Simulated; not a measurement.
# SnClF₃: single points with varied inputs

Aim: run SnClF₃ under a spread of inputs, and see what each costs and gives.

Method: the settings change from run to run; program: unnamed code, Gaussian basis.

## 1. The relaxed structure

The geometry comes from an earlier relaxation with PBE0-D4 in a triple-zeta def2 set; it is a stationary point. Sn takes a core potential in def2 sets; no spin-orbit term is included.

SMILES `[F][Sn]([F])([F])[Cl]`, 5 atoms, charge 0, spin multiplicity 1.

Atoms are counted from 1 here; the program's logs count them from 0.

Bond lengths: F1–Sn2 1.882 Å, Sn2–F3 1.882 Å, Sn2–F4 1.882 Å, Sn2–Cl5 2.261 Å. Angles: F1–Sn2–F3 107.2°, F1–Sn2–F4 107.2°, F1–Sn2–Cl5 111.6°, F3–Sn2–F4 107.2°, F3–Sn2–Cl5 111.7°, F4–Sn2–Cl5 111.7°.

## 2. LC-wPBE/def2-mTZVPP

Input file in.yaml:

```yaml
crystal:
  periodic: [false, false, false]
  atoms:
    - {symbol: F, position_ang: [-0.996350, -0.400447, 1.550594]}
    - {symbol: Sn, position_ang: [0.010300, -0.049345, 0.000035]}
    - {symbol: F, position_ang: [1.757611, -0.670634, 0.318897]}
    - {symbol: F, position_ang: [-0.710735, -1.102618, -1.382542]}
    - {symbol: Cl, position_ang: [-0.010927, 2.149444, -0.528383]}
basis:
  gaussian: {orbitals: def2-mTZVPP}
hamiltonian: {xc: {name: LC-wPBE}}
```

On the command line:

```
dft run in.yaml --threads 4 --pin off --events-out ev --progress --plain --max-ram 10444MiB
```

Output:

```text
Functional definition: LC-wPBE
  name "LC-wPBE"
  cite "Vydrov & Scuseria, J. Chem. Phys. 125, 234109 (2006) doi:10.1063/1.2409292"
  cite "Heyd & Scuseria, J. Chem. Phys. 120, 7274 (2004) doi:10.1063/1.1668634"
  cite "Ernzerhof & Perdew, J. Chem. Phys. 109, 3313 (1998) doi:10.1063/1.476928"
  cite "Perdew, Burke & Ernzerhof, Phys. Rev. Lett. 77, 3865 (1996) doi:10.1103/PhysRevLett.77.3865"
  parent pbe
  parameter omega = 0.4/bohr
  exchange = pbe_x_sr(omega) + exact_x_lr(omega)
  correlation = pbe_c
1095 factors; their error is unknown
384 factors; integrals over basis functions are off by at most 1.8e-5 eV
mean field evaluation 1: about -26499.4042 eV, gradient 6.2e1 eV
mean field evaluation 2: about -26496.8018 eV, gradient 8.2e1 eV
mean field evaluation 4: about -26505.1200 eV, gradient 1.1e0 eV
mean field evaluation 8: about -26505.1197 eV, gradient 7.1e-2 eV
mean field evaluation 16: about -26505.1197 eV, gradient 4.0e-5 eV
mean field -26505.11972992 eV, -974.0451842593 hartree, gradient 4.0e-5 eV, S^2 0.000000; 0 other end points of the search recorded, 0 dependent functions left out
reference -26505.11972993 eV, -974.0451842595 hartree; 33, 33 occupied and 102, 102 virtual orbitals, 1095 factors
Total energy: -26505.11972993 eV, -974.0451842595 hartree
```

Wall time 1.1 s (4 threads of Arm Neoverse V2, shared host).

## 3. B3LYP/def2-SVP

This run has multiplicity 3, atoms shaken by 0.08 Å, finite nuclei, D3(BJ) dispersion, high accuracy.

Input file in.yaml:

```yaml
crystal:
  periodic: [false, false, false]
  atoms:
    - {symbol: F, position_ang: [-1.112269, -0.449321, 1.545356]}
    - {symbol: Sn, position_ang: [0.083763, -0.137706, 0.008906]}
    - {symbol: F, position_ang: [1.713492, -0.703459, 0.155971]}
    - {symbol: F, position_ang: [-0.616810, -1.099609, -1.328262]}
    - {symbol: Cl, position_ang: [0.021892, 2.161329, -0.560009]}
basis:
  gaussian: {orbitals: def2-SVP, nuclear_model: gaussian}
magnetization: {spin_polarized: true, initial_magnetization: 2}
hamiltonian: {xc: {name: B3LYP}, dispersion: d3bj}
accuracy: high
output: {forces: true}
```

Same command.

Output:

```text
Functional definition: B3LYP
  name "B3LYP"
  cite "Stephens, Devlin, Chabalowski & Frisch, J. Phys. Chem. 98, 11623 (1994) doi:10.1021/j100096a001"
  cite "Becke, Phys. Rev. A 38, 3098 (1988) doi:10.1103/PhysRevA.38.3098"
  cite "Lee, Yang & Parr, Phys. Rev. B 37, 785 (1988) doi:10.1103/PhysRevB.37.785"
  cite "Vosko, Wilk & Nusair, Can. J. Phys. 58, 1200 (1980) doi:10.1139/p80-159"
  parameter a0 = 0.2
  parameter ax = 0.72
  parameter ac = 0.81
  exchange = (1 - a0 - ax)*slater_x + ax*b88_x + a0*exact_x
  correlation = (1 - ac)*vwn_rpa_c + ac*lyp_c
1792 factors; integrals over basis functions are off by at most 4.0e-9 eV
mean field evaluation 1: about -26485.3188 eV, gradient 4.6e1 eV
mean field evaluation 2: about -26437.7625 eV, gradient 1.2e2 eV
mean field evaluation 4: about -26485.5640 eV, gradient 3.6e1 eV
mean field evaluation 8: about -26492.9728 eV, gradient 1.6e0 eV
mean field evaluation 16: about -26493.1020 eV, gradient 1.6e-1 eV
mean field evaluation 32: about -26493.1745 eV, gradient 8.5e-3 eV
mean field evaluation 64: about -26492.9002 eV, gradient 7.0e0 eV
mean field -26493.17450975 eV, -973.6062055147 hartree, gradient 1.8e-8 eV, S^2 2.004713; 8 other end points of the search recorded, 0 dependent functions left out
the calculation of the forces begins
reference -26493.17454786 eV, -973.6062069153 hartree; 34, 32 occupied and 52, 54 virtual orbitals, 1792 factors
Total energy: -26493.36121987 eV, -973.6130669850 hartree
Atom 0 at    -1.112269    -0.449321     1.545356 Å, force    -1.238093    -0.466647     1.616126 eV/Å
Atom 1 at     0.083763    -0.137706     0.008906 Å, force    -5.262507     2.561925     3.370253 eV/Å
Atom 2 at     1.713492    -0.703459     0.155971 Å, force     8.888276    -3.324584     0.728462 eV/Å
Atom 3 at    -0.616810    -1.099609    -1.328262 Å, force    -2.232666    -3.263769    -4.494559 eV/Å
Atom 4 at     0.021892     2.161329    -0.560009 Å, force    -0.155011     4.493076    -1.220283 eV/Å
Dipole moment:     0.061121     0.733130    -0.137975 e Å
```

Wall time 13 s (4 threads of Arm Neoverse V2, shared host); peak memory 0.51 GiB.

Largest force 9.518 eV/Å, dipole 3.60 D, ⟨S²⟩ 2.005.

## 4. CAM-B3LYP/def2-TZVP

Options: charge +1, multiplicity 2, atoms shaken by 0.15 Å, density fitting with def2-universal-jkfit.

Input file in.yaml:

```yaml
crystal:
  periodic: [false, false, false]
  atoms:
    - {symbol: F, position_ang: [-1.055303, -0.342269, 1.693391]}
    - {symbol: Sn, position_ang: [-0.047029, -0.116992, 0.061048]}
    - {symbol: F, position_ang: [1.693242, -0.751364, 0.200441]}
    - {symbol: F, position_ang: [-0.731626, -1.337255, -1.627476]}
    - {symbol: Cl, position_ang: [-0.109939, 2.135065, -0.611645]}
basis:
  gaussian: {orbitals: def2-TZVP, fitting: {mean_field: def2-universal-jkfit}}
total_charge: 1
magnetization: {spin_polarized: true, initial_magnetization: 1}
hamiltonian: {xc: {name: CAM-B3LYP}}
output: {forces: true}
```

The command is unchanged.

Output:

```text
Functional definition: CAM-B3LYP
  name "CAM-B3LYP"
  cite "Yanai, Tew & Handy, Chem. Phys. Lett. 393, 51 (2004) doi:10.1016/j.cplett.2004.06.011"
  cite "Iikura, Tsuneda, Yanai & Hirao, J. Chem. Phys. 115, 3540 (2001) doi:10.1063/1.1383587"
  cite "Becke, Phys. Rev. A 38, 3098 (1988) doi:10.1103/PhysRevA.38.3098"
  cite "Lee, Yang & Parr, Phys. Rev. B 37, 785 (1988) doi:10.1103/PhysRevB.37.785"
  cite "Vosko, Wilk & Nusair, Can. J. Phys. 58, 1200 (1980) doi:10.1139/p80-159"
  parameter alpha = 0.19
  parameter beta = 0.46
  parameter omega = 0.33/bohr
  parameter ac = 0.81
  # Exact exchange under (alpha + beta erf(omega r))/r, Becke's under what is left of 1/r.
  exchange = (1 - alpha - beta)*b88_x + beta*b88_x_sr(omega) + alpha*exact_x + beta*exact_x_lr(omega)
  correlation = (1 - ac)*vwn5_c + ac*lyp_c
577 factors; integrals over basis functions are off by at most 1.6e0 eV
577 factors; integrals over basis functions are off by at most 5.5e-6 eV
mean field evaluation 1: about -26478.5849 eV, gradient 7.5e1 eV
mean field evaluation 2: about -26353.6886 eV, gradient 1.9e2 eV
mean field evaluation 4: about -26496.1273 eV, gradient 1.3e1 eV
mean field evaluation 8: about -26496.5860 eV, gradient 3.4e-1 eV
mean field evaluation 16: about -26496.5916 eV, gradient 4.0e-2 eV
mean field evaluation 32: about -26496.6545 eV, gradient 1.4e-5 eV
mean field -26496.65453791 eV, -973.7340941908 hartree, gradient 2.9e-6 eV, S^2 0.775836; 6 other end points of the search recorded, 0 dependent functions left out
the calculation of the forces begins
reference -26496.65464845 eV, -973.7340982531 hartree; 33, 32 occupied and 147, 148 virtual orbitals, 577 factors
Total energy: -26496.65464845 eV, -973.7340982531 hartree
Atom 0 at    -1.055303    -0.342269     1.693391 Å, force     0.981763     0.461491    -1.879232 eV/Å
Atom 1 at    -0.047029    -0.116992     0.061048 Å, force    -1.636203    -4.083084    -0.515351 eV/Å
Atom 2 at     1.693242    -0.751364     0.200441 Å, force    -0.176035     0.391539     0.021375 eV/Å
Atom 3 at    -0.731626    -1.337255    -1.627476 Å, force     0.957647     2.537208     2.792573 eV/Å
Atom 4 at    -0.109939     2.135065    -0.611645 Å, force    -0.127172     0.692846    -0.419365 eV/Å
Dipole moment:    -0.043974     1.251469    -0.201817 e Å
```

Run time: 15 s. Hardware: 4 threads of Arm Neoverse V2, shared host; peak memory 0.65 GiB.

Largest force 4.429 eV/Å, ⟨S²⟩ 0.776.

## 5. r2SCANh/ANO-RCC-VTZP

Options: D3(BJ) dispersion, the search for lower states set to off.

Input file in.yaml:

```yaml
crystal:
  periodic: [false, false, false]
  atoms:
    - {symbol: F, position_ang: [-0.996350, -0.400447, 1.550594]}
    - {symbol: Sn, position_ang: [0.010300, -0.049345, 0.000035]}
    - {symbol: F, position_ang: [1.757611, -0.670634, 0.318897]}
    - {symbol: F, position_ang: [-0.710735, -1.102618, -1.382542]}
    - {symbol: Cl, position_ang: [-0.010927, 2.149444, -0.528383]}
basis:
  gaussian: {orbitals: ANO-RCC-VTZP}
hamiltonian: {xc: {name: r2SCANh}, dispersion: d3bj}
scf: {lower_state_search: off}
```

Same command.

Output:

```text
Warning: the engine holds no damping parameters fitted to this dispersion correction and functional, so the run takes those fitted to r2scanh beside the three-body term, which d3bj leaves out (hamiltonian.dispersion, under Limitations)
Functional definition: r2SCANh
  name "r2SCANh"
  cite "Bursch, Neugebauer, Ehlert & Grimme, J. Chem. Phys. 156, 134105 (2022) doi:10.1063/5.0086040"
  cite "Furness, Kaplan, Ning, Perdew & Sun, J. Phys. Chem. Lett. 11, 8208 (2020) doi:10.1021/acs.jpclett.0c02405"
  cite "Furness, Kaplan, Ning, Perdew & Sun, J. Phys. Chem. Lett. 11, 9248 (2020) doi:10.1021/acs.jpclett.0c03077"
  parent r2scan
  parameter a = 0.1
  parameter k0 = 0.174
  parameter k1 = 0.065
  parameter a1 = 4.9479
  exchange = (1 - a)*r2scan_x(k0 = k0, k1 = k1, a1 = a1) + a*exact_x
  correlation = r2scan_c
these checks for a lower state are left out or cut short: stability, starts, cluster_reference, orbital_swaps, neighbouring_geometries, increment
1656 factors; their error is unknown
mean field evaluation 1: about -188787.8890 eV, gradient 6.4e1 eV
mean field evaluation 2: about -188768.2567 eV, gradient 1.3e2 eV
mean field evaluation 4: about -188793.8533 eV, gradient 3.5e0 eV
mean field evaluation 8: about -188793.9701 eV, gradient 1.9e-1 eV
mean field evaluation 16: about -188793.9701 eV, gradient 5.2e-5 eV
mean field -188793.97014768 eV, -6938.0504337779 hartree, gradient 2.6e-6 eV, S^2 0.000000; 0 other end points of the search recorded, 0 dependent functions left out
reference -188793.97018399 eV, -6938.0504351125 hartree; 47, 47 occupied and 145, 145 virtual orbitals, 1656 factors
Total energy: -188793.99883748 eV, -6938.0514881087 hartree
Relativity: scalar
Checks for a lower state left out: stability, starts, cluster_reference, orbital_swaps, neighbouring_geometries, increment
```

Run time: 4.6 s. Hardware: 4 threads of Arm Neoverse V2, shared host; peak memory 0.66 GiB.

## 6. r2SCAN0/def2-TZVPP

Options: charge -1, multiplicity 2, a grid of angular degree 11.

in.yaml: that of step 5 with these lines changed.

```diff
@@ -9,4 +9,6 @@
 basis:
-  gaussian: {orbitals: ANO-RCC-VTZP}
-hamiltonian: {xc: {name: r2SCANh}, dispersion: d3bj}
-scf: {lower_state_search: off}
+  gaussian: {orbitals: def2-TZVPP, final_grid: {core_spheres: 5, valence_spheres: 4, degree: 11}}
+total_charge: -1
+magnetization: {spin_polarized: true, initial_magnetization: 1}
+hamiltonian: {xc: {name: r2SCAN0}}
+output: {forces: true}
```

Same command.

Output:

```text
Functional definition: r2SCAN0
  name "r2SCAN0"
  cite "Bursch, Neugebauer, Ehlert & Grimme, J. Chem. Phys. 156, 134105 (2022) doi:10.1063/5.0086040"
  cite "Furness, Kaplan, Ning, Perdew & Sun, J. Phys. Chem. Lett. 11, 8208 (2020) doi:10.1021/acs.jpclett.0c02405"
  cite "Furness, Kaplan, Ning, Perdew & Sun, J. Phys. Chem. Lett. 11, 9248 (2020) doi:10.1021/acs.jpclett.0c03077"
  parent r2scan
  parameter a = 0.25
  parameter k0 = 0.174
  parameter k1 = 0.065
  parameter a1 = 4.9479
  exchange = (1 - a)*r2scan_x(k0 = k0, k1 = k1, a1 = a1) + a*exact_x
  correlation = r2scan_c
1254 factors; their error is unknown
mean field evaluation 1: about -26508.5900 eV, gradient 1.8e1 eV
mean field evaluation 2: about -26507.4863 eV, gradient 2.8e1 eV
mean field evaluation 4: about -26509.6958 eV, gradient 9.7e-1 eV
mean field evaluation 8: about -26509.7824 eV, gradient 2.2e-1 eV
mean field -26509.78250969 eV, -974.2165382552 hartree, gradient 7.8e-5 eV, S^2 0.752862; 0 other end points of the search recorded, 0 dependent functions left out
the calculation of the forces begins
reference -26509.78252536 eV, -974.2165388309 hartree; 34, 33 occupied and 151, 152 virtual orbitals, 1254 factors
Total energy: -26509.78252536 eV, -974.2165388309 hartree
Atom 0 at    -0.996350    -0.400447     1.550594 Å, force    -1.295018    -0.522801     2.012200 eV/Å
Atom 1 at     0.010300    -0.049345     0.000035 Å, force    -0.060516    -0.623534     0.247892 eV/Å
Atom 2 at     1.757611    -0.670634     0.318897 Å, force     2.285597    -0.956269     0.389792 eV/Å
Atom 3 at    -0.710735    -1.102618    -1.382542 Å, force    -0.885194    -1.511295    -1.795624 eV/Å
Atom 4 at    -0.010927     2.149444    -0.528383 Å, force    -0.044869     3.613899    -0.854260 eV/Å
Dipole moment:    -0.002257     0.098782    -0.021886 e Å
```

Wall time 3.7 s (4 threads of Arm Neoverse V2, shared host); peak memory 0.6 GiB.

Largest force 3.714 eV/Å, ⟨S²⟩ 0.753.

(Part 1 of 2 ends here.)
